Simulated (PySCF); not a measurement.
# C₉H₈O₂: NMR shifts

What NMR shifts should C₉H₈O₂ (`C=COC(=O)c1ccccc1`) show?

Computed with PySCF 2.14.0, with density-fitted response routines of our own, on a single molecule in the gas phase. Atoms are numbered from 0 throughout.

## Step 1: The starting structure

19 atoms, charge 0, multiplicity 1; geometry from: GFN2-xTB.

Bonds of the start (Å): C0–C1 1.32, C1–O2 1.37, O2–C3 1.35, C3–O4 1.21, C3–C5 1.48, C5–C6 1.39, C6–C7 1.38, C7–C8 1.39, C8–C9 1.39, C9–C10 1.38, C10–C5 1.39, C0–H11 1.08, C0–H12 1.07, C1–H13 1.08, C6–H14 1.08, C7–H15 1.08, C8–H16 1.08, C9–H17 1.08, C10–H18 1.08.

## Step 2: NMR shieldings: PBE0/pcSseg-1

The job: settings as JSON, then the geometry in Å.

```
{"job": {"kind": "nmr", "xc": "PBE0", "basis": "pcSseg-1"}, "charge": 0, "multiplicity": 1}
C      4.001295    -0.493116    -0.694887
C      3.074425     0.244285    -0.112544
O      1.741589    -0.055815    -0.238439
C      0.845372     0.739501     0.389257
O      1.157913     1.697574     1.051937
C     -0.547230     0.292975     0.166217
C     -0.851574    -0.824470    -0.607640
C     -2.170530    -1.199163    -0.782491
C     -3.188529    -0.466735    -0.191841
C     -2.889642     0.646474     0.578250
C     -1.573966     1.026671     0.758381
H      3.747343    -1.353778    -1.287406
H      5.040214    -0.247072    -0.587784
H      3.284261     1.117442     0.492591
H     -0.055124    -1.390121    -1.064994
H     -2.408128    -2.065812    -1.381463
H     -4.217237    -0.764490    -0.332541
H     -3.684257     1.215799     1.036795
H     -1.315997     1.889101     1.354212
```

Method: GIAO PBE0/pcSseg-1 NMR shielding, non-relativistic, gas phase.

Predict these results of the whole session: 13C shifts against TMS (PBE0/pcSseg-1, means over atoms taken as alike); 1H shifts against TMS (PBE0/pcSseg-1, means over atoms taken as alike); 17O shifts against H2O (PBE0/pcSseg-1).

The runs gave:

| quantity | value |
| --- | --- |
| 13C shifts against TMS (PBE0/pcSseg-1, means over atoms taken as alike) | 168.2, 149.6, 139.7, 137.3, 133.8, 133.6, 101.5 ppm |
| 1H shifts against TMS (PBE0/pcSseg-1, means over atoms taken as alike) | 8.64, 8.26, 7.88, 7.80, 5.28, 4.99 ppm |
| 17O shifts against H2O (PBE0/pcSseg-1) | 407.1, 248.3 ppm |
| measured, and computed on the same scale | H13 δ 7.52, 8.26; H12 δ 4.67, 4.99; H11 δ 5.04, 5.28 ppm |

What this shows: At PBE0/pcSseg-1: The widest tensor belongs to O4: span 664 ppm, with a paramagnetic part of -474 ppm. Against the measured 1H shifts the unscaled results are off by 0.43 ppm on average (signed mean +0.43, 3 signals). Vibration, temperature and solvent are missing from the calculation, and it holds one conformer, so part of the miss against the measured shifts is not the functional's. NICS(1)zz of -28 ppm above the planar ring from C5 marks a diatropic (aromatic) ring current.

**Sources of the measured values.**

Pretsch, Buehlmann, Badertscher, Structure Determination of Organic Compounds, 4th ed. (2009) reports, for a solution: 1H shift of H13 against TMS 7.52 ppm; 1H shift of H12 against TMS 4.67 ppm; 1H shift of H11 against TMS 5.04 ppm.

The PBE0/pcSseg-1 NMR shielding run behind this (19 atoms in its input) took 40 s on one thread (processor not recorded).
